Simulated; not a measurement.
# C₈H₂₀O₂Si: a spread of methods and bases, part 3 of 3

Gaussian basis; the settings change from run to run.

## (7) wPBEh/cc-pVTZ-DK

This run has charge +1, multiplicity 2, the search for lower states set to full.

File in.yaml:

```yaml
crystal:
  periodic: [false, false, false]
  atoms:
    - {symbol: C, position_ang: [-3.258328, 0.718800, -1.106300]}
    - {symbol: C, position_ang: [-1.925541, -0.009915, -1.192864]}
    - {symbol: C, position_ang: [-2.086527, -1.333538, -1.920255]}
    - {symbol: C, position_ang: [-0.885150, 0.855714, -1.889429]}
    - {symbol: O, position_ang: [-1.502849, -0.341462, 0.132589]}
    - {symbol: Si, position_ang: [-0.765606, 0.582241, 1.259936]}
    - {symbol: O, position_ang: [0.820378, 0.856541, 0.982513]}
    - {symbol: C, position_ang: [1.945198, -0.011040, 1.148177]}
    - {symbol: C, position_ang: [2.340127, -0.013454, 2.617480]}
    - {symbol: C, position_ang: [3.055205, 0.581539, 0.297472]}
    - {symbol: C, position_ang: [1.612215, -1.420621, 0.680048]}
    - {symbol: H, position_ang: [-3.989113, 0.103143, -0.578232]}
    - {symbol: H, position_ang: [-3.148419, 1.662816, -0.567837]}
    - {symbol: H, position_ang: [-3.645053, 0.938599, -2.104123]}
    - {symbol: H, position_ang: [-2.438274, -1.174550, -2.942108]}
    - {symbol: H, position_ang: [-1.132092, -1.862602, -1.958985]}
    - {symbol: H, position_ang: [-2.807057, -1.964700, -1.396817]}
    - {symbol: H, position_ang: [-0.744581, 1.804944, -1.366120]}
    - {symbol: H, position_ang: [0.078466, 0.344669, -1.930032]}
    - {symbol: H, position_ang: [-1.201710, 1.078738, -2.910824]}
    - {symbol: H, position_ang: [-1.358627, 1.941410, 1.317584]}
    - {symbol: H, position_ang: [-0.971955, -0.165333, 2.525207]}
    - {symbol: H, position_ang: [1.535844, -0.422611, 3.233044]}
    - {symbol: H, position_ang: [2.547153, 1.004913, 2.952147]}
    - {symbol: H, position_ang: [3.234233, -0.620540, 2.777293]}
    - {symbol: H, position_ang: [2.757246, 0.601907, -0.752846]}
    - {symbol: H, position_ang: [3.265385, 1.604906, 0.613801]}
    - {symbol: H, position_ang: [3.970530, -0.007612, 0.388397]}
    - {symbol: H, position_ang: [1.304140, -1.417652, -0.367059]}
    - {symbol: H, position_ang: [0.801504, -1.853569, 1.271630]}
    - {symbol: H, position_ang: [2.485558, -2.068779, 0.781814]}
basis:
  gaussian: {orbitals: cc-pVTZ-DK}
total_charge: 1
magnetization: {spin_polarized: true, initial_magnetization: 1}
hamiltonian: {xc: {name: wPBEh}}
scf: {lower_state_search: full}
output: {forces: true}
```

The run is started by

```console
$ dft run in.yaml --threads 11 --pin off --events-out ev --progress --plain --max-ram 174080MiB --backend cuda --devices 0, --max-vram 75GiB
```

Output:

```text
Functional definition: wPBEh
  name "wPBEh"
  cite "Heyd, Scuseria & Ernzerhof, J. Chem. Phys. 118, 8207 (2003) doi:10.1063/1.1564060"
  cite "Krukau, Vydrov, Izmaylov & Scuseria, J. Chem. Phys. 125, 224106 (2006) doi:10.1063/1.2404663"
  cite "Heyd & Scuseria, J. Chem. Phys. 120, 7274 (2004) doi:10.1063/1.1668634"
  cite "Ernzerhof & Perdew, J. Chem. Phys. 109, 3313 (1998) doi:10.1063/1.476928"
  cite "Perdew, Burke & Ernzerhof, Phys. Rev. Lett. 77, 3865 (1996) doi:10.1103/PhysRevLett.77.3865"
  parent pbe
  parameter a = 0.25
  parameter omega = 0.11/bohr
  exchange = wpbe_x - a*pbe_x_sr(omega) + a*exact_x_sr(omega)
  correlation = pbe_c
3211 factors; their error is unknown
197 factors; integrals over basis functions are off by at most 2.4e-7 eV
mean field evaluation 1: about -20561.9269 eV, gradient 9.0e1 eV
mean field evaluation 2: about -20457.3578 eV, gradient 1.7e2 eV
mean field evaluation 4: about -20596.1720 eV, gradient 2.3e1 eV
mean field evaluation 8: about -20598.2303 eV, gradient 1.9e0 eV
mean field evaluation 16: about -20598.2725 eV, gradient 1.0e-1 eV
mean field evaluation 32: about -20598.2634 eV, gradient 4.5e-4 eV
mean field evaluation 64: about -20598.2205 eV, gradient 2.7e0 eV
mean field evaluation 96: about -20562.3212 eV, gradient 7.5e1 eV
mean field evaluation 128: about -20585.3902 eV, gradient 2.1e1 eV
mean field evaluation 160: about -20598.2578 eV, gradient 5.7e-1 eV
mean field -20598.26337939 eV, -756.9722171882 hartree, gradient 4.9e-6 eV, S^2 0.757199; 9 other end points of the search recorded, 0 dependent functions left out
the calculation of the forces begins
reference -20598.26343784 eV, -756.9722193363 hartree; 49, 48 occupied and 565, 566 virtual orbitals, 3211 factors
Total energy: -20598.26343784 eV, -756.9722193363 hartree
Relativity: scalar
Atom 0 at    -3.258328     0.718800    -1.106300 Å, force    -0.509329     0.655729     0.443634 eV/Å
Atom 1 at    -1.925541    -0.009915    -1.192864 Å, force    -0.143317    -1.515405    -0.291849 eV/Å
Atom 2 at    -2.086527    -1.333538    -1.920255 Å, force     0.046441     0.011629     0.007939 eV/Å
Atom 3 at    -0.885150     0.855714    -1.889429 Å, force     0.482557     0.747806    -0.068175 eV/Å
Atom 4 at    -1.502849    -0.341462     0.132589 Å, force     0.079664    -0.182021    -1.488928 eV/Å
Atom 5 at    -0.765606     0.582241     1.259936 Å, force    -1.439833     1.097159     2.376879 eV/Å
Atom 6 at     0.820378     0.856541     0.982513 Å, force     1.166266    -0.764026    -0.558812 eV/Å
Atom 7 at     1.945198    -0.011040     1.148177 Å, force     0.832066     0.971750    -0.878894 eV/Å
Atom 8 at     2.340127    -0.013454     2.617480 Å, force    -0.295655    -0.030601     0.901047 eV/Å
Atom 9 at     3.055205     0.581539     0.297472 Å, force    -0.034379    -0.017757    -0.021656 eV/Å
Atom 10 at     1.612215    -1.420621     0.680048 Å, force    -0.472012    -0.751967     0.060907 eV/Å
Atom 11 at    -3.989113     0.103143    -0.578232 Å, force     0.102630    -0.016743    -0.041879 eV/Å
Atom 12 at    -3.148419     1.662816    -0.567837 Å, force    -0.077890    -0.005050    -0.054357 eV/Å
Atom 13 at    -3.645053     0.938599    -2.104123 Å, force     0.225833    -0.094155     0.013723 eV/Å
Atom 14 at    -2.438274    -1.174550    -2.942108 Å, force     0.039027     0.010702     0.108192 eV/Å
Atom 15 at    -1.132092    -1.862602    -1.958985 Å, force    -0.047173    -0.024766    -0.034797 eV/Å
Atom 16 at    -2.807057    -1.964700    -1.396817 Å, force     0.028024     0.009624    -0.048807 eV/Å
Atom 17 at    -0.744581     1.804944    -1.366120 Å, force    -0.063385     0.004775    -0.034203 eV/Å
Atom 18 at     0.078466     0.344669    -1.930032 Å, force    -0.084400    -0.139937     0.033357 eV/Å
Atom 19 at    -1.201710     1.078738    -2.910824 Å, force    -0.097797    -0.091140     0.144161 eV/Å
Atom 20 at    -1.358627     1.941410     1.317584 Å, force     0.121199    -0.138892    -0.148401 eV/Å
Atom 21 at    -0.971955    -0.165333     2.525207 Å, force     0.098403    -0.027749    -0.213385 eV/Å
Atom 22 at     1.535844    -0.422611     3.233044 Å, force     0.085109    -0.000379     0.041083 eV/Å
Atom 23 at     2.547153     1.004913     2.952147 Å, force    -0.017244    -0.049284    -0.099245 eV/Å
Atom 24 at     3.234233    -0.620540     2.777293 Å, force    -0.098790    -0.004407    -0.226049 eV/Å
Atom 25 at     2.757246     0.601907    -0.752846 Å, force     0.059858     0.014119     0.012285 eV/Å
Atom 26 at     3.265385     1.604906     0.613801 Å, force     0.019819    -0.045490    -0.029356 eV/Å
Atom 27 at     3.970530    -0.007612     0.388397 Å, force    -0.107542     0.041871     0.005455 eV/Å
Atom 28 at     1.304140    -1.417652    -0.367059 Å, force     0.068704     0.151504    -0.009573 eV/Å
Atom 29 at     0.801504    -1.853569     1.271630 Å, force     0.058743    -0.002364     0.040525 eV/Å
Atom 30 at     2.485558    -2.068779     0.781814 Å, force    -0.025595     0.185465     0.059179 eV/Å
Dipole moment:     0.065171    -0.048627    -0.104869 e Å
```

Wall time 22 s (1 × H100 with 11 threads of AMD EPYC 7R13, shared host).

Largest force 2.988 eV/Å, ⟨S²⟩ 0.757.

## (8) PBE/def2-mTZVP

Edit in.yaml of step 7 so:

```diff
@@ -35,7 +35,4 @@
 basis:
-  gaussian: {orbitals: cc-pVTZ-DK}
-total_charge: 1
-magnetization: {spin_polarized: true, initial_magnetization: 1}
-hamiltonian: {xc: {name: wPBEh}}
-scf: {lower_state_search: full}
+  gaussian: {orbitals: def2-mTZVP}
+hamiltonian: {xc: {name: PBE}}
 output: {forces: true}
```

Launched as before.

Output:

```text
Functional definition: PBE
  name "PBE"
  cite "Perdew, Burke & Ernzerhof, Phys. Rev. Lett. 77, 3865 (1996) doi:10.1103/PhysRevLett.77.3865"
  parent pbe
  parameter kappa = 0.804
  parameter beta = 0.06672455060314922
  exchange = pbe_x(kappa = kappa, mu = beta*pi^2/3)
  correlation = pbe_c(beta = beta)
2870 factors; their error is unknown
mean field evaluation 1: about -20541.7296 eV, gradient 1.3e2 eV
mean field evaluation 2: about -20444.3270 eV, gradient 2.4e2 eV
mean field evaluation 4: about -20579.1959 eV, gradient 2.0e1 eV
mean field evaluation 8: about -20579.9561 eV, gradient 3.2e-1 eV
mean field evaluation 16: about -20579.7838 eV, gradient 3.7e-3 eV
mean field -20579.78376111 eV, -756.2931037423 hartree, gradient 2.1e-5 eV, S^2 0.000000; 0 other end points of the search recorded, 0 dependent functions left out
the calculation of the forces begins
reference -20579.78383100 eV, -756.2931063106 hartree; 49, 49 occupied and 233, 233 virtual orbitals, 2870 factors
Total energy: -20579.78383100 eV, -756.2931063106 hartree
Atom 0 at    -3.258328     0.718800    -1.106300 Å, force    -0.045473     0.027249    -0.020664 eV/Å
Atom 1 at    -1.925541    -0.009915    -1.192864 Å, force    -0.091531     0.113987    -0.303071 eV/Å
Atom 2 at    -2.086527    -1.333538    -1.920255 Å, force    -0.017704    -0.040514    -0.045802 eV/Å
Atom 3 at    -0.885150     0.855714    -1.889429 Å, force     0.001365     0.038242    -0.059978 eV/Å
Atom 4 at    -1.502849    -0.341462     0.132589 Å, force    -0.228165    -0.675590     0.087750 eV/Å
Atom 5 at    -0.765606     0.582241     1.259936 Å, force    -0.332847     0.253853     0.550219 eV/Å
Atom 6 at     0.820378     0.856541     0.982513 Å, force     0.295318     0.624864    -0.198473 eV/Å
Atom 7 at     1.945198    -0.011040     1.148177 Å, force     0.241332    -0.228780     0.056696 eV/Å
Atom 8 at     2.340127    -0.013454     2.617480 Å, force     0.030322    -0.015381     0.045592 eV/Å
Atom 9 at     3.055205     0.581539     0.297472 Å, force     0.058823     0.009162    -0.022909 eV/Å
Atom 10 at     1.612215    -1.420621     0.680048 Å, force     0.031256    -0.063298     0.005349 eV/Å
Atom 11 at    -3.989113     0.103143    -0.578232 Å, force    -0.184138    -0.125799     0.119761 eV/Å
Atom 12 at    -3.148419     1.662816    -0.567837 Å, force    -0.004104     0.218860     0.113890 eV/Å
Atom 13 at    -3.645053     0.938599    -2.104123 Å, force    -0.118437     0.065585    -0.221380 eV/Å
Atom 14 at    -2.438274    -1.174550    -2.942108 Å, force    -0.082386     0.007050    -0.238264 eV/Å
Atom 15 at    -1.132092    -1.862602    -1.958985 Å, force     0.205898    -0.143380    -0.023014 eV/Å
Atom 16 at    -2.807057    -1.964700    -1.396817 Å, force    -0.162625    -0.166891     0.105164 eV/Å
Atom 17 at    -0.744581     1.804944    -1.366120 Å, force     0.042621     0.222680     0.085573 eV/Å
Atom 18 at     0.078466     0.344669    -1.930032 Å, force     0.224413    -0.098373    -0.023996 eV/Å
Atom 19 at    -1.201710     1.078738    -2.910824 Å, force    -0.047364     0.069787    -0.249584 eV/Å
Atom 20 at    -1.358627     1.941410     1.317584 Å, force    -0.063088     0.203753     0.025333 eV/Å
Atom 21 at    -0.971955    -0.165333     2.525207 Å, force    -0.057642    -0.111210     0.174462 eV/Å
Atom 22 at     1.535844    -0.422611     3.233044 Å, force    -0.162235    -0.090734     0.162471 eV/Å
Atom 23 at     2.547153     1.004913     2.952147 Å, force     0.051969     0.227454     0.098206 eV/Å
Atom 24 at     3.234233    -0.620540     2.777293 Å, force     0.210024    -0.135292     0.070088 eV/Å
Atom 25 at     2.757246     0.601907    -0.752846 Å, force    -0.042654     0.017122    -0.247728 eV/Å
Atom 26 at     3.265385     1.604906     0.613801 Å, force     0.066032     0.241070     0.053591 eV/Å
Atom 27 at     3.970530    -0.007612     0.388397 Å, force     0.224119    -0.115561     0.003903 eV/Å
Atom 28 at     1.304140    -1.417652    -0.367059 Å, force    -0.067991    -0.022894    -0.235664 eV/Å
Atom 29 at     0.801504    -1.853569     1.271630 Å, force    -0.166966    -0.126892     0.121441 eV/Å
Atom 30 at     2.485558    -2.068779     0.781814 Å, force     0.191860    -0.180126     0.011038 eV/Å
Dipole moment:     0.121570    -0.092710    -0.200521 e Å
```

Wall time 2.4 s (1 × H100 with 11 threads of AMD EPYC 7R13, shared host).

Largest force 0.719 eV/Å, dipole 1.21 D.

## (9) B97/aug-cc-pVTZ

Set apart from the defaults: multiplicity 3, restricted open-shell orbitals, atoms shaken by 0.03 Å.

File in.yaml:

```yaml
crystal:
  periodic: [false, false, false]
  atoms:
    - {symbol: C, position_ang: [-3.258759, 0.734942, -1.103936]}
    - {symbol: C, position_ang: [-1.933596, -0.035910, -1.292932]}
    - {symbol: C, position_ang: [-2.135573, -1.325664, -1.955099]}
    - {symbol: C, position_ang: [-0.897762, 0.811917, -1.851006]}
    - {symbol: O, position_ang: [-1.520556, -0.321047, 0.138449]}
    - {symbol: Si, position_ang: [-0.784640, 0.582200, 1.331589]}
    - {symbol: O, position_ang: [0.790986, 0.842060, 0.996593]}
    - {symbol: C, position_ang: [1.964807, -0.031021, 1.102654]}
    - {symbol: C, position_ang: [2.348893, -0.043650, 2.609183]}
    - {symbol: C, position_ang: [3.000760, 0.598837, 0.305245]}
    - {symbol: C, position_ang: [1.632075, -1.432390, 0.644961]}
    - {symbol: H, position_ang: [-4.004834, 0.079931, -0.587147]}
    - {symbol: H, position_ang: [-3.201732, 1.637969, -0.561036]}
    - {symbol: H, position_ang: [-3.626536, 0.950195, -2.097099]}
    - {symbol: H, position_ang: [-2.415004, -1.180832, -2.971191]}
    - {symbol: H, position_ang: [-1.084441, -1.846153, -1.987637]}
    - {symbol: H, position_ang: [-2.746959, -1.946362, -1.348725]}
    - {symbol: H, position_ang: [-0.715558, 1.809750, -1.378960]}
    - {symbol: H, position_ang: [0.082566, 0.391352, -1.938933]}
    - {symbol: H, position_ang: [-1.224297, 1.113464, -2.870314]}
    - {symbol: H, position_ang: [-1.324992, 1.956507, 1.350037]}
    - {symbol: H, position_ang: [-0.938952, -0.243421, 2.546933]}
    - {symbol: H, position_ang: [1.529304, -0.425295, 3.182852]}
    - {symbol: H, position_ang: [2.570413, 0.985931, 2.954145]}
    - {symbol: H, position_ang: [3.200007, -0.627996, 2.791172]}
    - {symbol: H, position_ang: [2.720961, 0.594668, -0.714735]}
    - {symbol: H, position_ang: [3.297414, 1.579157, 0.587340]}
    - {symbol: H, position_ang: [3.958731, -0.017632, 0.357942]}
    - {symbol: H, position_ang: [1.343696, -1.441476, -0.413875]}
    - {symbol: H, position_ang: [0.779158, -1.869899, 1.279909]}
    - {symbol: H, position_ang: [2.478224, -2.081717, 0.761088]}
basis:
  gaussian: {orbitals: aug-cc-pVTZ}
magnetization: {spin_polarized: false, initial_magnetization: 2}
hamiltonian: {xc: {name: B97}}
output: {forces: true}
```

Same command.

Output (excerpt; [...] marks lines left out):

```text
Functional definition: B97
  name "B97"
  cite "Becke, J. Chem. Phys. 107, 8554 (1997) doi:10.1063/1.475007"
[...]
      + integral(e_c_pw_opposite_spin*poly(b97_u_opposite, cos0, cos1, cos2))
3640 factors; their error is unknown
[...]
mean field -20588.74382413 eV, -756.6223799850 hartree, gradient 4.4e-6 eV, S^2 2.000000; 12 other end points of the search recorded, 0 dependent functions left out
[...]
Atom 27 at     3.958731    -0.017632     0.357942 Å, force    -1.089880     0.550602    -0.029637 eV/Å
Atom 28 at     1.343696    -1.441476    -0.413875 Å, force    -0.075493     0.068441     0.037134 eV/Å
Atom 29 at     0.779158    -1.869899     1.279909 Å, force     1.053089     0.515610    -0.879983 eV/Å
Atom 30 at     2.478224    -2.081717     0.761088 Å, force     0.576195    -0.350025     0.117430 eV/Å
Dipole moment:     0.065338     0.115459     0.669467 e Å
```

Wall time 88 s (1 × H100 with 11 threads of AMD EPYC 7R13, shared host); peak host memory 3.1 GiB.

Largest force 3.936 eV/Å, dipole 3.28 D.

## (10) B2GP-PLYP/cc-pVTZ

Options: the search for lower states set to off.

File in.yaml:

```yaml
crystal:
  periodic: [false, false, false]
  atoms:
    - {symbol: C, position_ang: [-3.258328, 0.718800, -1.106300]}
    - {symbol: C, position_ang: [-1.925541, -0.009915, -1.192864]}
    - {symbol: C, position_ang: [-2.086527, -1.333538, -1.920255]}
    - {symbol: C, position_ang: [-0.885150, 0.855714, -1.889429]}
    - {symbol: O, position_ang: [-1.502849, -0.341462, 0.132589]}
    - {symbol: Si, position_ang: [-0.765606, 0.582241, 1.259936]}
    - {symbol: O, position_ang: [0.820378, 0.856541, 0.982513]}
    - {symbol: C, position_ang: [1.945198, -0.011040, 1.148177]}
    - {symbol: C, position_ang: [2.340127, -0.013454, 2.617480]}
    - {symbol: C, position_ang: [3.055205, 0.581539, 0.297472]}
    - {symbol: C, position_ang: [1.612215, -1.420621, 0.680048]}
    - {symbol: H, position_ang: [-3.989113, 0.103143, -0.578232]}
    - {symbol: H, position_ang: [-3.148419, 1.662816, -0.567837]}
    - {symbol: H, position_ang: [-3.645053, 0.938599, -2.104123]}
    - {symbol: H, position_ang: [-2.438274, -1.174550, -2.942108]}
    - {symbol: H, position_ang: [-1.132092, -1.862602, -1.958985]}
    - {symbol: H, position_ang: [-2.807057, -1.964700, -1.396817]}
    - {symbol: H, position_ang: [-0.744581, 1.804944, -1.366120]}
    - {symbol: H, position_ang: [0.078466, 0.344669, -1.930032]}
    - {symbol: H, position_ang: [-1.201710, 1.078738, -2.910824]}
    - {symbol: H, position_ang: [-1.358627, 1.941410, 1.317584]}
    - {symbol: H, position_ang: [-0.971955, -0.165333, 2.525207]}
    - {symbol: H, position_ang: [1.535844, -0.422611, 3.233044]}
    - {symbol: H, position_ang: [2.547153, 1.004913, 2.952147]}
    - {symbol: H, position_ang: [3.234233, -0.620540, 2.777293]}
    - {symbol: H, position_ang: [2.757246, 0.601907, -0.752846]}
    - {symbol: H, position_ang: [3.265385, 1.604906, 0.613801]}
    - {symbol: H, position_ang: [3.970530, -0.007612, 0.388397]}
    - {symbol: H, position_ang: [1.304140, -1.417652, -0.367059]}
    - {symbol: H, position_ang: [0.801504, -1.853569, 1.271630]}
    - {symbol: H, position_ang: [2.485558, -2.068779, 0.781814]}
basis:
  gaussian: {orbitals: cc-pVTZ}
hamiltonian: {xc: {name: B2GP-PLYP}}
scf: {lower_state_search: off}
output: {forces: true}
```

Same command.

Output (excerpt; [...] marks lines left out):

```text
Functional definition: B2GP-PLYP
  name "B2GP-PLYP"
  cite "Karton, Tarnopolsky, Lamère, Schatz & Martin, J. Phys. Chem. A 112, 12868 (2008) doi:10.1021/jp801805p"
  cite "Becke, Phys. Rev. A 38, 3098 (1988) doi:10.1103/PhysRevA.38.3098"
  cite "Lee, Yang & Parr, Phys. Rev. B 37, 785 (1988) doi:10.1103/PhysRevB.37.785"
[...]
3472 factors; integrals over basis functions are off by at most 1.1e-3 eV
[...]
Atom 28 at     1.304140    -1.417652    -0.367059 Å, force     0.045719     0.000453     0.144682 eV/Å
Atom 29 at     0.801504    -1.853569     1.271630 Å, force     0.120944     0.055758    -0.085661 eV/Å
Atom 30 at     2.485558    -2.068779     0.781814 Å, force    -0.110240     0.087717    -0.012813 eV/Å
Dipole moment:     0.118453    -0.090326    -0.195338 e Å
Checks for a lower state left out: starts, cluster_reference, orbital_swaps, neighbouring_geometries, increment
```

Wall time 7.5 s (1 × H100 with 11 threads of AMD EPYC 7R13, shared host); peak host memory 5.2 GiB.

Largest force 0.532 eV/Å, dipole 1.18 D.

## (11) All runs side by side

| level | charge | multiplicity | geometry | functions | energy (eV) | time |
| --- | --- | --- | --- | --- | --- | --- |
| B2GP-PLYP/def2-TZVP | 0 | 1 | relaxed | 467 | -20584.085 | 4.6 s |
| r2SCAN/cc-pVTZ | 1 | 2 | relaxed, point charge | 614 | -20581.456 | 18 s |
| LC-wPBE/def2-SVPD | 0 | 1 | shaken, point charge | 390 | -20515.657 | 3.5 s |
| wB97/6-31G* | 0 | 1 | scaled | 209 | -20586.763 | 4.6 s |
| PBEsol/aug-cc-pVDZ | 0 | 3 | shaken | 437 | -20503.585 | 17 s |
| wPBEh/cc-pVTZ-DK | 1 | 2 | relaxed | 614 | -20598.263 | 22 s |
| PBE/def2-mTZVP | 0 | 1 | relaxed | 282 | -20579.784 | 2.4 s |
| B97/aug-cc-pVTZ | 0 | 3 | shaken | 970 | -20588.744 | 88 s |
| B2GP-PLYP/cc-pVTZ | 0 | 1 | relaxed | 614 | -20584.426 | 7.5 s |

## (12) Outcome

What follows sums up all 3 parts.

| quantity | value |
| --- | --- |
| runs | 9 |
| quickest | PBE/def2-mTZVP, 2.4 s |
| slowest | B97/aug-cc-pVTZ, 88 s |
| spread of total energies, same state and geometry | 4.6 eV |
| dipole, same state and geometry | 1.18 to 1.21 D |

In words: Run time spans a factor of 36, from PBE/def2-mTZVP to B97/aug-cc-pVTZ. The jobs differ in tasks and options as well as level. At the PBE0-D4/def2-TZVP geometry and in the same state, runs without warnings or point charges leave forces up to 0.72 eV/Å (PBE/def2-mTZVP), against 5.3 eV/Å where the atoms were moved.
